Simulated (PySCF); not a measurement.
# The bond of SnS, level by level

What are the lowest state that PBE0 finds, the bond length, vibrational wavenumber and bond energy of SnS, and how much do these hang on the method?

Program: PySCF 2.14.0. Level of theory: Sn def2-SVPD with ECP28, S def2-SVPD, scalar-relativistic core potentials. These are calculated values, not measurements.

### 1 Input

A driver script around PySCF takes these settings:

```
atoms                         : Sn, S
charge                        : 0
basis                         : Sn def2-SVPD with ECP28, S def2-SVPD
Hamiltonian                   : scalar-relativistic core potentials
basis functions               : 59
electrons treated             : 38
masses in u                   : 119.9022, 31.9721
levels                        : PBE0, PBE, r²SCAN, BHandHLYP, M06-L, M06, HSE06, HF, MP2, SCS-MP2, CCSD, CCSD(T)
grid                          : 80 radial by 434 angular points
occupations                   : held fixed by the projection of orbital angular momentum
dissociation limit            : Sn + S, each in its ground configuration
starting distance in angstrom : 2.335
values of 2S to try           : 0, 2, 4
```

Command:

```bash
> OMP_NUM_THREADS=1 python dia.py task.json out
```

After this run come: PBE0 along the bond; Excited determinants; PBE (GGA); r²SCAN; BHandHLYP (global hybrid GGA); M06-L; M06 (hybrid meta-GGA); HSE06 (range-separated hybrid); RHF; Adding correlation.

Q: Predict the outcome of this session. Wanted: for each run, Re; ωe; De; μ.

As calculated:

Lowest PBE0 solution found, without spin–orbit coupling: ¹Σ⁺ (singlet), closed shell. State 2 has its PBE0 minimum 2.12 eV higher. The other levels ran on the lowest alone.

```csv
level,Re (Å),ωe (cm⁻¹),De (eV),μ (D)
RHF,2.212,523,2.50,-4.28
RHF-MP2,2.253,475,4.71,n/a
RHF-SCS-MP2,2.252,476,4.55,n/a
RHF-CCSD,2.245,485,4.21,n/a
RHF-CCSD(T),2.265,459,4.52,n/a
PBE,2.260,461,5.25,-3.44
r²SCAN,2.239,481,5.02,-3.47
M06-L,2.243,481,5.45,-3.82
PBE0,2.231,491,4.88,-3.65
M06,2.244,482,5.45,-3.90
HSE06,2.233,488,4.93,-3.62
BHandHLYP,2.222,503,4.42,-3.88
measured,2.209026,487.26,n/a,n/a
```

De is counted to Sn + S in their ground configurations. A positive dipole means Sn(−)S(+).

Measured values: Huber and Herzberg, Constants of Diatomic Molecules, 1979.

Differences from the measured constants:

```csv
level,Re (mÅ),ωe (%)
RHF,+3,+7.3
RHF-MP2,+44,-2.6
RHF-SCS-MP2,+43,-2.3
RHF-CCSD,+36,-0.4
RHF-CCSD(T),+55,-5.7
PBE,+51,-5.5
r²SCAN,+30,-1.3
M06-L,+34,-1.2
PBE0,+22,+0.7
M06,+35,-1.1
HSE06,+24,+0.1
BHandHLYP,+13,+3.3
```

In words: Judged by the measured constants: best bond length RHF (+3 mÅ), worst RHF-CCSD(T) (+55 mÅ); best wavenumber HSE06 (+0.1 %), worst RHF (+7.3 %). In a basis this small the correlated methods are far from their limit, so the ranking is that of method and basis together. Among the levels with a De in the table, it runs from 2.50 eV (RHF) to 5.45 eV (M06).

Correlated steps freeze 9 core orbitals. Spin–orbit coupling is left out, which matters for elements this heavy, above all for dissociation energies. T1 is 0.023 near the minimum (highest on the curve 0.046), which may point to more than one leading configuration.

**Sources of the measured values.**

Huber and Herzberg, Constants of Diatomic Molecules, 1979 reports, for the gas: bond length Re 2.20903 Å; harmonic wavenumber ωe 487.26 cm⁻¹.
